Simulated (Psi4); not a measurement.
# CuF (fluorocopper): SVWN5/def2-TZVPP

What is the energy change on altering one bond length of CuF (fluorocopper) at SVWN5/def2-TZVPP? 

The results are computed with Psi4 1.11.

5 further runs of the same task are left out: 5 that didn't finish.

**Measured values to compare with.**

From NIST CCCBDB, for the gas: dipole moment 5.77 D.

The runs below are set against these values where they give the same quantity.

### 1 The molecule

CuF has 2 atoms, charge 0, and is taken as a singlet. SMILES: `[F][Cu]`. The coordinates come from a PBE0-D4/def2-TZVP relaxation.

Bond lengths: F1–Cu2 1.765 Å.

### 2 The energy at SVWN5/def2-TZVPP

The input, run.py:

```python
import psi4

psi4.set_memory('2200 MB')
psi4.set_num_threads(1)
psi4.core.set_output_file('psi4.out', False)

molecule = psi4.geometry("""
0 1
F
Cu 1 1.764692
symmetry c1
no_reorient
no_com
""")

options = {'basis': 'def2-TZVPP', 'puream': True, 'e_convergence': 1e-09, 'd_convergence': 1e-08, 'scf_type': 'pk', 'dft_radial_points': 99, 'dft_spherical_points': 590}
psi4.set_options(options)

e_tot, wfn = psi4.energy('scf', dft_functional={"name": "SVWN5", "x_functionals": {"LDA_X": {}}, "c_functionals": {"LDA_C_VWN": {}}}, return_wfn=True)
psi4.oeprop(wfn, 'WIBERG_LOWDIN_INDICES', 'DIPOLE', 'QUADRUPOLE')
print(f'scf energy: {e_tot:.10f} Eh')
```

On the command line:

```bash
$ python run.py
```

psi4.out (excerpt; [...] marks lines left out):

```text
[...]
  Running in c1 symmetry.
[...]
  Nuclear repulsion =   78.265925150037503
[...]
  Multiplicity = 1
[...]
  Nalpha       = 19
  Nbeta        = 19
[...]
    Number of basis functions: 95
[...]
   @RKS iter   1: -1733.87160844003529    7.94224e-01   4.61386e-02 DIIS/ADIIS
[...]
   @RKS iter  15: -1737.02387351967627    4.32010e-12   1.29572e-09 DIIS
[...]
    Orbital Energies [Eh]
    ---------------------
    Doubly Occupied:
       1A   -320.873565     2A    -38.232025     3A    -33.577643
       4A    -33.575862     5A    -33.575862     6A    -24.014677
       7A     -4.113955     8A     -2.669410     9A     -2.662691
      10A     -2.662691    11A     -0.964464    12A     -0.355924
      13A     -0.307448    14A     -0.307448    15A     -0.249461
      16A     -0.249461    17A     -0.231268    18A     -0.230424
      19A     -0.230424
[...]
  @RKS Final Energy: -1737.02387351967627
   => Energetics <=
    Nuclear Repulsion Energy =             78.2659251500375035
    One-Electron Energy =               -2582.2061190583335701
    Two-Electron Energy =                 841.1035854884562468
    DFT Exchange-Correlation Energy =     -74.1872650998367362
    Empirical Dispersion Energy =           0.0000000000000000
    VV10 Nonlocal Energy =                  0.0000000000000000
    Total Energy =                      -1737.0238735196762718
[...]
 Multipole Moments:
 ------------------------------------------------------------------------------------
     Multipole            Electronic (a.u.)      Nuclear  (a.u.)        Total (a.u.)
 ------------------------------------------------------------------------------------
 L = 1.  Multiply by 2.5417464519 to convert [e a0] to [Debye]
 Dipole X            :          0.0000000            0.0000000            0.0000000
 Dipole Y            :          0.0000000            0.0000000            0.0000000
 Dipole Z            :          2.4416414           -0.6273556            1.8142858
 Magnitude           :                                                    1.8142858
 L = 2.  Multiply by 1.3450342976 to convert [e a0^2] to [Debye ang]
 Quadrupole XX       :        -13.0991030            0.0000000          -13.0991030
 Quadrupole XY       :          0.0000000            0.0000000            0.0000000
[...]
```

Standard output:

```text
scf energy: -1737.0238735197 Eh
```

Run time: 16 s. Hardware: 1 thread of Intel Xeon at 2.50GHz (Skylake/Cascade Lake), shared host; peak memory 0.47 GiB.

### 3 The distorted shape: energy and forces at SVWN5/def2-TZVPP

The input, calc.in:

```
memory 2200 mb

molecule geom {
  0 1
  F      1.501988    -0.537869     0.754144
  Cu    -0.751010     0.268940    -0.377080
  units angstrom
  symmetry c1
  no_reorient
  no_com
}

set basis def2-TZVPP
set puream true
set e_convergence 1e-09
set d_convergence 1e-08
set scf_type pk
set dft_radial_points 99
set dft_spherical_points 590

E, wfn = gradient("scf", dft_functional={"name": "SVWN5", "x_functionals": {"LDA_X": {}}, "c_functionals": {"LDA_C_VWN": {}}}, return_wfn=True)
```

On the command line:

```bash
$ psi4 -n 1 calc.in calc.out
```

calc.out (excerpt; [...] marks lines left out):

```text
[...]
  Running in c1 symmetry.
[...]
  Nuclear repulsion =   52.178034387859107
[...]
  Multiplicity = 1
[...]
  Nalpha       = 19
  Nbeta        = 19
[...]
    Number of basis functions: 95
[...]
   @RKS iter   1: -1732.52709804756842    1.78659e+00   4.83411e-02 ADIIS/DIIS
[...]
   @RKS iter  17: -1736.93563885893650    1.81899e-12   2.59641e-09 DIIS
[...]
    Orbital Energies [Eh]
    ---------------------
    Doubly Occupied:
       1A   -320.890460     2A    -38.241193     3A    -33.586875
       4A    -33.586875     5A    -33.585860     6A    -23.965792
       7A     -4.125182     8A     -2.677455     9A     -2.677455
      10A     -2.675738    11A     -0.892907    12A     -0.274436
      13A     -0.268420    14A     -0.268420    15A     -0.267539
      16A     -0.267539    17A     -0.251846    18A     -0.222892
      19A     -0.222892
[...]
  @RKS Final Energy: -1736.93563885893650
   => Energetics <=
    Nuclear Repulsion Energy =             52.1780343878591069
    One-Electron Energy =               -2530.1626032939147990
    Two-Electron Energy =                 815.1796630113038873
    DFT Exchange-Correlation Energy =     -74.1307329641846451
    Empirical Dispersion Energy =           0.0000000000000000
    VV10 Nonlocal Energy =                  0.0000000000000000
    Total Energy =                      -1736.9356388589364997
[...]
 Multipole Moments:
 ------------------------------------------------------------------------------------
     Multipole            Electronic (a.u.)      Nuclear  (a.u.)        Total (a.u.)
 ------------------------------------------------------------------------------------
 L = 1.  Multiply by 2.5417464519 to convert [e a0] to [Debye]
 Dipole X            :         13.2881108          -15.6117796           -2.3236688
 Dipole Y            :         -4.7585229            5.5906395            0.8321165
 Dipole Z            :          6.6719217           -7.8386293           -1.1667076
 Magnitude           :                                                    2.7300295
[...]
  -Total Gradient:
     Atom            X                  Y                   Z
    ------   -----------------  -----------------  -----------------
       1        0.039027323787    -0.013975865082     0.019595510215
       2       -0.039033267618     0.013977993616    -0.019598494623
[...]
```

Wall time 32 s (1 thread of Intel Xeon at 2.50GHz (Skylake/Cascade Lake), shared host); peak memory 0.47 GiB.

### 4 Summary of results

At SVWN5/def2-TZVPP:

| quantity | value |
| --- | --- |
| first shape: total energy | -1737.02387 Eh |
| first shape: dipole moment | 4.61 D |
| first shape: HOMO energy | -6.27 eV |
| first shape: LUMO energy | -4.31 eV |
| first shape: HOMO–LUMO gap | 1.96 eV |
| distorted shape: total energy | -1736.93564 Eh |
| distorted shape: dipole moment | 6.94 D |
| distorted shape: HOMO energy | -6.07 eV |
| distorted shape: LUMO energy | -5.44 eV |
| distorted shape: HOMO–LUMO gap | 0.63 eV |
| distorted shape: largest force on an atom | 2.358 eV/Å |
| energy change with the F1–Cu2 bond stretched from 1.765 to 2.647 Å | 2.401 eV |

What this shows: With the F1–Cu2 bond stretched from 1.765 to 2.647 Å the energy rises by 2.40 eV (232 kJ/mol). The first shape isn't relaxed at this level, so the change isn't measured from a minimum. A restricted reference can't describe the breaking bond well at this length. The measured dipole moment is 5.77 D (NIST CCCBDB); the computed value is 1.16 D (20 %) too low.
